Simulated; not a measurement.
# Cu on a SiC(100) slab cut from the P6_3mc phase: a probe moved over the surface at fixed height, part 3 of 4

A grid of calculations on Cu on a SiC(100) slab cut from the P6_3mc phase (16 atoms of substrate and one adsorbate in a 2 × 1 cell), to see where the energy is lowest and how it rises around there.

DFT PBE+D3(BJ), scalar-relativistic, plane waves, PAW.

## Step 7: Grid point (0/6, 3/6) of the map's two axes

File input.yaml:

```yaml
crystal:
  lattice:
    - [6.1399130002, 0.0, 0.0]
    - [0.0, 5.038179463, 0.0]
    - [0.0, 0.0, 20.5689664841]
  atoms:
    - { symbol: Si, position: [0.0, 0.99540062, 0.1944677193] }
    - { symbol: Si, position: [0.5, 0.99540062, 0.1944677193] }
    - { symbol: C, position: [0.0, 0.61959938, 0.1944677193] }
    - { symbol: C, position: [0.5, 0.61959938, 0.1944677193] }
    - { symbol: Si, position: [0.25, 0.49540062, 0.2375530199] }
    - { symbol: Si, position: [0.75, 0.49540062, 0.2375530199] }
    - { symbol: C, position: [0.25, 0.11959938, 0.2375530199] }
    - { symbol: C, position: [0.75, 0.11959938, 0.2375530199] }
    - { symbol: Si, position: [0.25, 0.993864122, 0.3280224332] }
    - { symbol: Si, position: [0.75, 0.993864122, 0.3280224332] }
    - { symbol: C, position: [0.25, 0.6246697045, 0.3281616961] }
    - { symbol: C, position: [0.75, 0.6246697045, 0.3281616961] }
    - { symbol: Si, position: [0.0, 0.4648708404, 0.3547612937] }
    - { symbol: Si, position: [0.5, 0.4648708404, 0.3547612937] }
    - { symbol: C, position: [0.0, 0.1223800478, 0.3631182194] }
    - { symbol: C, position: [0.5, 0.1223800478, 0.3631182194] }
    - { symbol: Cu, position: [0.0, 0.6223800478, 0.4992456229], spin: 1.0 }
basis:
  ecutwfc: 420
kpoints:
  mp_grid: { grid: [5, 5, 1] }
hamiltonian:
  xc: pbe
  pseudopotentials: { kind: paw, paw: { folder: soft_1 } }
  dispersion: d3bj
scf:
  occupations: { method: gaussian, width: 0.05 }
output:
  forces: true
  eigenvalues: true
  populations: true
magnetization:
  spin_polarized: true
efield:
  axis: 3
  dipole_correction: true
  ramp_width: 0.04
```

On the command line:

```
$ dft run input.yaml --threads 4 --pin off --max-ram 12288MiB --backend cpu --events-out ev --progress --plain --runs-dir out
```

The log of the run:

```text
Warning: RAYON_NUM_THREADS=4 ignored (pool sized by the plan → 4); use --threads N
Engine: dft, aarch64-unknown-linux-gnu
Pseudopotentials: kind: paw
Pseudopotential: Si, paw, valence charge 4, recommended cutoff 420 eV (normal), <dir>
Pseudopotential: C, paw, valence charge 4, recommended cutoff 420 eV (normal), <dir>
Pseudopotential: Cu, paw, valence charge 19, recommended cutoff 420 eV (normal), <dir>
Functional definition: PBE
  parameter kappa = 0.804
  parameter beta = 0.06672455060314922
  exchange = pbe_x(kappa = kappa, mu = beta*pi^2/3)
  correlation = pbe_c(beta = beta)
Crystal: 17 atoms, lattice volume = 636.280 Å³
Basis set: ecut = 420 eV, 12469 PW (Γ), exchange–correlation on 90×72×288 points (8 copies of the dense FFT grid, shifted against one another)
Bands: 59, of which v1, the nominal top of the filled ones, is band 42 counted from 1 (41 counted from 0)
Symmetry: 2 space group operations
k-points: 9 of 25 (time reversal used)
Non-local potential: Si, projectors of the file, l = 0: 2, l = 1: 2, l = 2: 1
Non-local potential: C, projectors of the file, l = 0: 2, l = 1: 2, l = 2: 1
Non-local potential: Cu, projectors of the file, l = 0: 3, l = 1: 2, l = 2: 3, l = 3: 1
PAW form: soft (Blöchl's): semilocal exchange-correlation on the pseudo side does not see the compensation charge
PAW one-centre angular grid: Si, 110 points (default); XC on 64 Gauss nodes
PAW one-centre angular grid: C, 110 points (default); XC on 64 Gauss nodes
PAW one-centre angular grid: Cu, 590 points (default); XC on 64 Gauss nodes
Initial density: superposition of atomic densities (neutral atoms: chi_scale 0, normalization atom)
Starting moments: Σ|m| = 1 μB on 1 of 17 sites
Initial wavefunctions: pseudopotential atomic-orbital guess
Functional: x = pbe(κ = 0.804, μ = 0.2195149727645171), c = pbe(β = 0.06672455060314922)
SCF iter   1: F=—  HF=-13739.974132 eV  |F-HF|=—  |Δ(HF+E_count)|=         —  Δρ=1.80e-1 (↑6.49e-2 ↓1.80e-1)  dr2=6.11e2  dr2_m=2.35e1  M=4.246 μB ∫|m|=4.406 μB  β_m=1.00  ethr=3.10e-3  p=0.000 e·Å  D=3.64e-7 V/Å  ΔV_dip=-0.00 eV  dr2_dipole=1.24e2  V_vac-E_F(+/−)=5.44/5.44 eV  ⟨swp⟩=11.2  Hψ=6752  notcnv=0  defer=35
efield: sawtooth ramp at fractional position 0.8269 (placed from the atoms, in the widest stretch of the axis that holds none; the zero of the levels goes with the place), width 0.0400; the density the first Hamiltonian is built on has a dipole p = 0.000 e·Å; the dipole correction subtracts the counter field D = 3.64e-7 V/Å, which shifts the + side's vacuum level by -0.00 eV against the − side's; the planar-averaged density in the ramp window peaks in size at 4.4e-6 e/Å³
preconditioner: auto → LDOS  [metal: Δε(μ)=0.009 eV  Ē_g=10.838 eV  σ=0.050 eV  W_gap=0.10  n_scr=80 (ndim 8)  ℏωp=12.7 eV  f_vac=0.573  D(μ)=15.21/eV (n_scr^D=98)]
spin=Collinear: LDOS preconditioning applied to the charge; magnetization (m = ρ↑ − ρ↓) channel mixes plain (no charge-response kernel on spin).
SCF iter   2: F=—  HF=-13717.719432 eV  |F-HF|=—  |Δ(HF+E_count)|=    2.23e1  Δρ=1.15e-1 (↑8.57e-2 ↓1.15e-1)  dr2=4.25e2  dr2_m=1.38e0  M=5.191 μB ∫|m|=5.552 μB  β_m=1.00  ethr=3.10e-3  p=0.091 e·Å  D=2.60e-2 V/Å  ΔV_dip=-0.53 eV  dr2_dipole=8.35e1  V_vac-E_F(+/−)=4.83/5.36 eV  ⟨swp⟩=4.1  Hψ=2314  notcnv=0  defer=182  κ⁻¹=1.0e0(r=1)
SCF iter   3: F=—  HF=-13718.348411 eV  |F-HF|=—  |Δ(HF+E_count)|=   6.29e-1  Δρ=1.33e-1 (↑7.78e-2 ↓1.33e-1)  dr2=8.33e1  dr2_m=5.31e1  M=0.166 μB ∫|m|=0.440 μB  β_m=0.30  ethr=3.10e-3  p=0.380 e·Å  D=1.08e-1 V/Å  ΔV_dip=-2.22 eV  dr2_dipole=9.05e0  V_vac-E_F(+/−)=2.69/4.91 eV  ⟨swp⟩=7.6  Hψ=3403  notcnv=0  defer=202  κ⁻¹=5.0e-3(r=2)
SCF iter   4: F=—  HF=-13710.783826 eV  |F-HF|=—  |Δ(HF+E_count)|=    7.56e0  Δρ=8.57e-2 (↑4.82e-2 ↓8.57e-2)  dr2=1.45e1  dr2_m=2.48e1  M=1.000 μB ∫|m|=1.031 μB  β_m=0.30  ethr=3.10e-3  p=0.201 e·Å  D=5.72e-2 V/Å  ΔV_dip=-1.18 eV  dr2_dipole=4.33e-1  V_vac-E_F(+/−)=5.07/6.25 eV  ⟨swp⟩=5.3  Hψ=2821  notcnv=0  defer=199  κ⁻¹=1.7e-3(r=3)
SCF iter   5: F=—  HF=-13710.643607 eV  |F-HF|=—  |Δ(HF+E_count)|=   1.40e-1  Δρ=5.68e-2 (↑3.65e-2 ↓5.68e-2)  dr2=2.80e0  dr2_m=1.23e1  M=0.993 μB ∫|m|=1.022 μB  β_m=0.30  ethr=3.10e-3  p=0.101 e·Å  D=2.86e-2 V/Å  ΔV_dip=-0.59 eV  dr2_dipole=3.68e-2  V_vac-E_F(+/−)=4.80/5.39 eV  ⟨swp⟩=3.2  Hψ=2143  notcnv=0  defer=227  κ⁻¹=1.7e-3(r=4)
SCF iter   6: F=—  HF=-13711.506194 eV  |F-HF|=—  |Δ(HF+E_count)|=   8.63e-1  Δρ=3.80e-2 (↑2.81e-2 ↓3.80e-2)  dr2=9.02e-1  dr2_m=6.17e0  M=0.885 μB ∫|m|=0.921 μB  β_m=0.30  ethr=3.10e-3  p=0.104 e·Å  D=2.95e-2 V/Å  ΔV_dip=-0.61 eV  dr2_dipole=5.43e-2  V_vac-E_F(+/−)=4.60/5.21 eV  ⟨swp⟩=2.0  Hψ=1456  notcnv=0  defer=227  κ⁻¹=2.6e-4(r=5)
SCF iter   7: F=—  HF=-13712.259733 eV  |F-HF|=—  |Δ(HF+E_count)|=   7.54e-1  Δρ=2.70e-2 (↑1.99e-2 ↓2.70e-2)  dr2=4.15e-1  dr2_m=3.16e0  M=0.915 μB ∫|m|=0.945 μB  β_m=0.30  ethr=1.09e-3  p=0.112 e·Å  D=3.20e-2 V/Å  ΔV_dip=-0.66 eV  dr2_dipole=4.48e-2  V_vac-E_F(+/−)=4.59/5.25 eV  ⟨swp⟩=2.0  Hψ=1525  notcnv=0  defer=229  κ⁻¹=2.8e-5(r=6)
SCF iter   8: F=—  HF=-13712.613983 eV  |F-HF|=—  |Δ(HF+E_count)|=   3.54e-1  Δρ=1.75e-2 (↑1.54e-2 ↓1.75e-2)  dr2=5.37e-2  dr2_m=1.57e0  M=0.935 μB ∫|m|=0.961 μB  β_m=0.79  ethr=5.00e-4  p=0.103 e·Å  D=2.93e-2 V/Å  ΔV_dip=-0.60 eV  dr2_dipole=4.08e-3  V_vac-E_F(+/−)=4.49/5.09 eV  ⟨swp⟩=2.2  Hψ=1300  notcnv=0  defer=228
Mixer restart at iter 8: flushing history
spin-set hold released at iteration 8 (site moments contracting): the magnetisation degrees of freedom join the quasi-Newton model from the next iteration; the mixer history was flushed
SCF iter   9: F=—  HF=-13712.785129 eV  |F-HF|=—  |Δ(HF+E_count)|=   1.71e-1  Δρ=4.53e-3 (↑3.62e-3 ↓4.53e-3)  dr2=4.10e-2  dr2_m=9.33e-2  M=0.900 μB ∫|m|=0.927 μB  β_m=0.36  ethr=6.47e-5  p=0.104 e·Å  D=2.95e-2 V/Å  ΔV_dip=-0.61 eV  dr2_dipole=9.07e-3  V_vac-E_F(+/−)=4.49/5.10 eV  ⟨swp⟩=2.3  Hψ=1834  notcnv=0  defer=228
density mixer auto → msr1: a metal under ldos (density of states about μ 0.84 of a free-electron gas's, 80 screened modes)
SCF iter  10: F=—  HF=-13712.796258 eV  |F-HF|=—  |Δ(HF+E_count)|=   1.11e-2  Δρ=6.51e-4 (↑6.51e-4 ↓5.36e-4)  dr2=2.00e-2  dr2_m=2.92e-4  M=0.916 μB ∫|m|=0.944 μB  β_m=0.68  ethr=4.94e-5  p=0.101 e·Å  D=2.87e-2 V/Å  ΔV_dip=-0.59 eV  dr2_dipole=4.74e-3  V_vac-E_F(+/−)=4.49/5.08 eV  ⟨swp⟩=2.0  Hψ=1125  notcnv=0  defer=228
SCF iter  11: F=—  HF=-13712.862336 eV  |F-HF|=—  |Δ(HF+E_count)|=   6.61e-2  Δρ=8.67e-4 (↑8.12e-4 ↓8.67e-4)  dr2=9.30e-3  dr2_m=1.93e-4  M=0.970 μB ∫|m|=1.008 μB  β_m=0.52  ethr=2.41e-5  p=0.099 e·Å  D=2.83e-2 V/Å  ΔV_dip=-0.58 eV  dr2_dipole=1.59e-5  V_vac-E_F(+/−)=4.46/5.04 eV  ⟨swp⟩=2.4  Hψ=1772  notcnv=0  defer=228
SCF iter  12: F=—  HF=-13712.860816 eV  |F-HF|=—  |Δ(HF+E_count)|=   1.52e-3  Δρ=2.42e-4 (↑1.84e-4 ↓2.42e-4)  dr2=4.30e-4  dr2_m=1.70e-4  M=0.972 μB ∫|m|=1.011 μB  β_m=0.64  ethr=1.12e-5  p=0.098 e·Å  D=2.79e-2 V/Å  ΔV_dip=-0.57 eV  dr2_dipole=6.21e-6  V_vac-E_F(+/−)=4.46/5.04 eV  ⟨swp⟩=2.2  Hψ=1737  notcnv=0  defer=228
SCF iter  13: F=—  HF=-13712.861536 eV  |F-HF|=—  |Δ(HF+E_count)|=   7.19e-4  Δρ=9.46e-5 (↑9.08e-5 ↓9.46e-5)  dr2=1.29e-4  dr2_m=4.21e-5  M=0.980 μB ∫|m|=1.022 μB  β_m=0.82  ethr=5.18e-7  p=0.099 e·Å  D=2.83e-2 V/Å  ΔV_dip=-0.58 eV  dr2_dipole=3.30e-5  V_vac-E_F(+/−)=4.46/5.04 eV  ⟨swp⟩=2.4  Hψ=1534  notcnv=0  defer=227
SCF iter  14: F=—  HF=-13712.861763 eV  |F-HF|=—  |Δ(HF+E_count)|=   2.27e-4  Δρ=6.48e-5 (↑6.48e-5 ↓3.49e-5)  dr2=1.07e-4  dr2_m=8.00e-6  M=0.983 μB ∫|m|=1.027 μB  β_m=0.91  ethr=1.55e-7  p=0.101 e·Å  D=2.86e-2 V/Å  ΔV_dip=-0.59 eV  dr2_dipole=4.76e-5  V_vac-E_F(+/−)=4.45/5.03 eV  ⟨swp⟩=2.3  Hψ=1495  notcnv=0  defer=227
SCF iter  15: F=—  HF=-13712.861780 eV  |F-HF|=—  |Δ(HF+E_count)|=   1.68e-5  Δρ=5.67e-5 (↑5.67e-5 ↓3.48e-5)  dr2=9.52e-5  dr2_m=1.45e-6  M=0.983 μB ∫|m|=1.030 μB  β_m=0.75  ethr=1.29e-7  p=0.102 e·Å  D=2.91e-2 V/Å  ΔV_dip=-0.60 eV  dr2_dipole=3.24e-6  V_vac-E_F(+/−)=4.44/5.04 eV  ⟨swp⟩=2.0  Hψ=1297  notcnv=0  defer=227
SCF iter  16: F=—  HF=-13712.861855 eV  |F-HF|=—  |Δ(HF+E_count)|=   7.57e-5  Δρ=1.26e-5 (↑9.53e-6 ↓1.26e-5)  dr2=3.54e-6  dr2_m=3.35e-7  M=0.984 μB ∫|m|=1.031 μB  β_m=0.75  ethr=1.15e-7  p=0.102 e·Å  D=2.91e-2 V/Å  ΔV_dip=-0.60 eV  dr2_dipole=1.15e-6  V_vac-E_F(+/−)=4.44/5.04 eV  ⟨swp⟩=2.1  Hψ=1227  notcnv=0  defer=227
SCF iter  17: F=—  HF=-13712.861858 eV  |F-HF|=—  |Δ(HF+E_count)|=   2.48e-6  Δρ=6.25e-6 (↑6.25e-6 ↓6.11e-6)  dr2=3.26e-7  dr2_m=1.91e-7  M=0.984 μB ∫|m|=1.031 μB  β_m=0.81  ethr=4.27e-9  p=0.103 e·Å  D=2.92e-2 V/Å  ΔV_dip=-0.60 eV  dr2_dipole=3.51e-8  V_vac-E_F(+/−)=4.44/5.04 eV  ⟨swp⟩=2.0  Hψ=1462  notcnv=0  defer=227
SCF iter  18: F=—  HF=-13712.861858 eV  |F-HF|=—  |Δ(HF+E_count)|=   5.98e-7  Δρ=5.09e-6 (↑3.53e-6 ↓5.09e-6)  dr2=1.42e-7  dr2_m=9.55e-8  M=0.984 μB ∫|m|=1.032 μB  β_m=0.90  ethr=1.20e-10  p=0.103 e·Å  D=2.92e-2 V/Å  ΔV_dip=-0.60 eV  dr2_dipole=1.20e-8  V_vac-E_F(+/−)=4.44/5.04 eV  ⟨swp⟩=27.9  Hψ=9737  notcnv=0
SCF iter  19: F=—  HF=-13712.861859 eV  |F-HF|=—  |Δ(HF+E_count)|=   3.60e-7  Δρ=2.55e-6 (↑2.55e-6 ↓2.49e-6)  dr2=1.21e-7  dr2_m=2.83e-8  M=0.984 μB ∫|m|=1.033 μB  β_m=0.86  ethr=1.20e-10  p=0.103 e·Å  D=2.92e-2 V/Å  ΔV_dip=-0.60 eV  dr2_dipole=2.28e-8  V_vac-E_F(+/−)=4.44/5.04 eV  ⟨swp⟩=7.6  Hψ=4651  notcnv=0
SCF iter  20: F=—  HF=-13712.861859 eV  |F-HF|=—  |Δ(HF+E_count)|=   1.00e-7  Δρ=1.34e-6 (↑1.27e-6 ↓1.34e-6)  dr2=1.97e-8  dr2_m=8.25e-9  M=0.984 μB ∫|m|=1.033 μB  β_m=0.87  ethr=1.20e-10  p=0.103 e·Å  D=2.92e-2 V/Å  ΔV_dip=-0.60 eV  dr2_dipole=1.07e-9  V_vac-E_F(+/−)=4.44/5.04 eV  ⟨swp⟩=6.2  Hψ=4565  notcnv=0
SCF iter  21: F=—  HF=-13712.861859 eV  |F-HF|=—  |Δ(HF+E_count)|=   4.83e-8  Δρ=7.94e-7 (↑5.09e-7 ↓7.94e-7)  dr2=7.01e-9  dr2_m=1.57e-9  M=0.984 μB ∫|m|=1.033 μB  β_m=0.84  ethr=2.37e-11  p=0.102 e·Å  D=2.91e-2 V/Å  ΔV_dip=-0.60 eV  dr2_dipole=1.76e-10  V_vac-E_F(+/−)=4.44/5.04 eV  ⟨swp⟩=7.6  Hψ=3854  notcnv=0
SCF iter  22: F=—  HF=-13712.861859 eV  |F-HF|=—  |Δ(HF+E_count)|=   4.51e-9  Δρ=4.11e-7 (↑4.11e-7 ↓3.31e-7)  dr2=2.66e-9  dr2_m=3.61e-10  M=0.984 μB ∫|m|=1.033 μB  β_m=0.76  ethr=8.44e-12  p=0.102 e·Å  D=2.91e-2 V/Å  ΔV_dip=-0.60 eV  dr2_dipole=2.34e-10  V_vac-E_F(+/−)=4.44/5.04 eV  ⟨swp⟩=4.8  Hψ=3050  notcnv=0
SCF iter  23: F=-13712.861859 eV  HF=-13712.861859 eV  |F-HF|=1.76e-9  |Δ(HF+E_count)|=   4.70e-9  Δρ=3.69e-7 (↑2.74e-7 ↓3.69e-7)  dr2=1.68e-9  dr2_m=9.30e-11  M=0.984 μB ∫|m|=1.033 μB  ethr=3.20e-12  p=0.102 e·Å  D=2.91e-2 V/Å  ΔV_dip=-0.60 eV  dr2_dipole=1.03e-10  V_vac-E_F(+/−)=4.44/5.04 eV  ⟨swp⟩=5.0  Hψ=2865  notcnv=0
SCF 1 converged in 23 iterations: F = -13712.861859 eV  dr2 = 1.68e-9
SCF converged after 23 iterations
Magnetization: 0.9837 μB (41.9919 up, 41.0081 down)
Absolute magnetization: 1.0748 μB (∫|ρ↑−ρ↓|, with the PAW one-centre terms)
Spin contamination: 0.0070 ħ² per cell (⟨S²⟩ above its minimum at these occupations)
Per-site moments (μB) at R_I (Å): [(0.0002635234937277916, 0.7753562034829279), (5.231946956459738e-5, 0.7753562034829279), (0.012466839474255479, 0.7753562034829279), (0.030726669459124348, 0.7753562034829279), (0.0005542087034155193, 0.7753562034829279), (0.0005542087034155202, 0.7753562034829279), (0.00743622125780545, 0.7753562034829279), (0.007436221257805451, 0.7753562034829279), (0.0004936601220146636, 0.7489474907699863), (0.0004936601220146638, 0.7489474907699863), (0.010231222081912308, 0.7497616013981414), (0.01023122208191231, 0.7497616013981414), (-2.021318994287169e-5, 0.7153041840843902), (-0.00015486885572176673, 0.7153041840843902), (0.07769172627297881, 0.7153041840843902), (0.006395799885362079, 0.7153041840843902), (0.34331030463764206, 1.2688574331808191)]
Free energy (F): -13712.861859 eV
Harris-Foulkes:  -13712.861859 eV  (|F-HF|=1.76e-9)
Internal energy: -13712.860766 eV  (E = F + TS)
E sigma→0 (E₀):  -13712.861313 eV
Entropy (-TS):   -0.001093 eV (-0.064 meV/atom)
Fermi energy:    -0.496998 eV
Dipole field:    D = 0.029152 V/Å  (p = 0.102506 e·Å, saw-weighted, corrected)
Work function:   Φ+ = 4.4386 eV   Φ− = 5.0383 eV
Levels:          The Fermi level and band energies are counted from a zero that moves with the ramp; work functions are not
--- Per-component energies (eV) ---
  E_band       = -1070.120171
  E_kinetic    = 1302.638305
  E_local      = -35072.900643  (includes V_loc(G=0)·N_el)
  E_nonlocal   = 1277.364716
  E_hartree    = 16602.241585
  E_xc         = -898.340379
  E_vxc        = -936.440986  (∫ρ·V_xc dr)
  E_paw        = -6723.429220  (= ΣΔE_a)
  E_vpaw       = -846.111181  (= ΣTr[D̂ρ^β])
  E_aug_tail   = 0.001412  (compensation charges beyond the density's cutoff)
  E_efield     = 0.001494  (sawtooth field / dipole correction)
  E_vefield    = 0.841615  (∫n·V_field dr)
  E_ewald      = 9803.118513
  E_disp       = -3.556551  (pairwise vdW)
  E_smearing   = -0.001093  (= −TS)
  E_closure    = 0.000000  (closes the sum)
  Σ components = -13712.861859   (vs F -13712.861859, Δ=0.00e0)
--- Forces (eV/Å), atoms counted from 1 ---
  atom   1  Si     0.00000000    -2.21445396     2.11016019
  atom   2  Si     0.00000000    -2.18227433     2.04630031
  atom   3  C      0.00000000     1.27785749     1.30313185
  atom   4  C      0.00000000     1.24244981     1.27000955
  atom   5  Si     0.06168379     0.79250259    -2.43177563
  atom   6  Si    -0.06168379     0.79250259    -2.43177563
  atom   7  C     -0.05388044     0.25560919    -0.92319199
  atom   8  C      0.05388044     0.25560919    -0.92319199
  atom   9  Si     0.03168896    -0.21111564     0.04205025
  atom  10  Si    -0.03168896    -0.21111564     0.04205025
  atom  11  C      0.10019718    -0.06118905    -0.34179090
  atom  12  C     -0.10019718    -0.06118905    -0.34179090
  atom  13  Si     0.00000000     0.84035612     1.58610570
  atom  14  Si     0.00000000     0.11427477     0.08184045
  atom  15  C      0.00000000    -0.45854168    -0.15021303
  atom  16  C      0.00000000    -0.03745427     0.01311663
  atom  17  Cu     0.00000000    -0.13382642    -0.95104014
  max |Σ_I F_I| component: 5.04e-6 eV/Å
--- Band table (eV; the first three rows and the last of 18) ---
  k-point 0 ↑: bands = ["-111.0020", "-68.5321", "-68.3929", "-68.3781", "-16.0463", "-14.0435", "-13.5555", "-12.4795", "-12.3969", "-11.6874", "-11.2092", "-10.8668", "-9.2788", "-8.3430", "-8.1254", "-7.9954", "-7.1004", "-6.6968", "-6.5757", "-6.3138", "-5.2923", "-5.2158", "-4.8843", "-4.8711", "-4.2309", "-4.1332", "-3.7354", "-2.8363", "-2.6868", "-2.5597", "-2.2351", "-2.0823", "-1.8834", "-1.5205", "-1.4265", "-1.3764", "-1.3617", "-1.2987", "-1.2982", "-0.9848", "-0.8288", "-0.6683", "0.3784", "0.5987", "1.8017", "2.0095", "2.6593", "2.9676", "3.1955", "3.5153", "3.7563", "3.8611", "4.2289", "4.3648", "4.4264", "4.8353", "5.0842", "5.3055", "5.4887"]
  k-point 1 ↑: bands = ["-111.0020", "-68.5321", "-68.3929", "-68.3781", "-15.8597", "-13.9208", "-13.4051", "-13.1035", "-12.3028", "-11.8202", "-11.4096", "-11.1363", "-8.6673", "-8.4941", "-8.3598", "-8.0575", "-7.6828", "-7.0516", "-5.8441", "-5.6106", "-5.5706", "-5.0053", "-4.7215", "-4.2274", "-4.0996", "-3.4393", "-3.3566", "-3.0245", "-2.7897", "-2.6458", "-2.2813", "-2.2609", "-1.9883", "-1.4836", "-1.3904", "-1.3764", "-1.3278", "-1.3035", "-1.2617", "-1.0328", "-1.0312", "-0.8195", "0.0765", "0.5914", "1.5364", "1.8313", "2.6559", "3.1313", "3.2211", "3.6784", "3.7284", "3.9351", "4.0211", "4.4142", "4.5611", "4.5881", "4.8739", "5.1108", "5.5123"]
  k-point 2 ↑: bands = ["-111.0020", "-68.5321", "-68.3929", "-68.3781", "-15.3310", "-14.3611", "-13.2535", "-13.0163", "-12.3300", "-12.2325", "-12.0699", "-11.0400", "-9.0224", "-8.8858", "-8.4544", "-7.9450", "-7.5957", "-6.7936", "-6.1977", "-4.5390", "-4.4396", "-4.1451", "-4.0375", "-3.9829", "-3.7860", "-3.7598", "-3.4398", "-3.0170", "-2.9649", "-2.8238", "-2.3971", "-2.2731", "-1.8779", "-1.5853", "-1.4379", "-1.4060", "-1.3742", "-1.3355", "-1.3110", "-1.2903", "-0.9806", "-0.7984", "0.0493", "0.3581", "1.0683", "1.7706", "2.8965", "3.0710", "3.1249", "3.4894", "3.6027", "3.6671", "4.2286", "4.3287", "4.3836", "4.7428", "4.8901", "4.8929", "5.2168"]
  k-point 8 ↓: bands = ["-110.9974", "-68.4730", "-68.3953", "-68.3855", "-14.8144", "-14.2227", "-13.8685", "-13.3165", "-12.7697", "-12.2728", "-11.8861", "-11.4579", "-8.2797", "-7.5949", "-7.5724", "-6.9683", "-6.7938", "-6.3027", "-6.2197", "-5.6060", "-5.3511", "-4.9680", "-4.8815", "-4.5425", "-4.3023", "-3.9838", "-3.4697", "-3.3698", "-3.1648", "-2.9748", "-2.5960", "-2.5449", "-1.8427", "-1.5731", "-1.3256", "-1.2612", "-1.1910", "-1.1670", "-1.1561", "-0.9924", "-0.8778", "-0.2865", "0.1284", "0.3693", "1.2044", "1.9048", "3.4133", "3.5493", "4.0305", "4.0955", "4.2350", "4.5277", "4.6811", "4.8403", "5.0940", "5.3348", "5.5344", "5.5927", "5.7735"]
--- Löwdin populations: 17 sites ---
  site symbol       q [e]    m [muB]
     0     Si      3.0965    -0.0010
     1     Si      3.1046    -0.0068
     2      C      4.8255     0.0245
     3      C      4.8230     0.0604
     4     Si      3.0155    -0.0001
     5     Si      3.0155    -0.0001
     6      C      4.8995     0.0118
     7      C      4.8995     0.0118
     8     Si      2.9329    -0.0025
     9     Si      2.9329    -0.0025
    10      C      4.9416     0.0155
    11      C      4.9416     0.0155
    12     Si      3.0553     0.0047
    13     Si      2.9661    -0.0036
    14      C      4.8912     0.1567
    15      C      4.9139     0.0120
    16     Cu     18.9233     0.6762
  spilling = 0.009899 (of n_electrons = 83.000000)
```

It took 61 s on 4 threads of Arm Neoverse V1, shared host; peak memory 1.4 GiB.

This gives work function 4.44 eV (top face), 5.04 eV (bottom face); gap on the mesh 0.10 eV, too small against the smearing to count; dipole along +c 0.103 e·Å per cell.

[end of part 3 of 4]
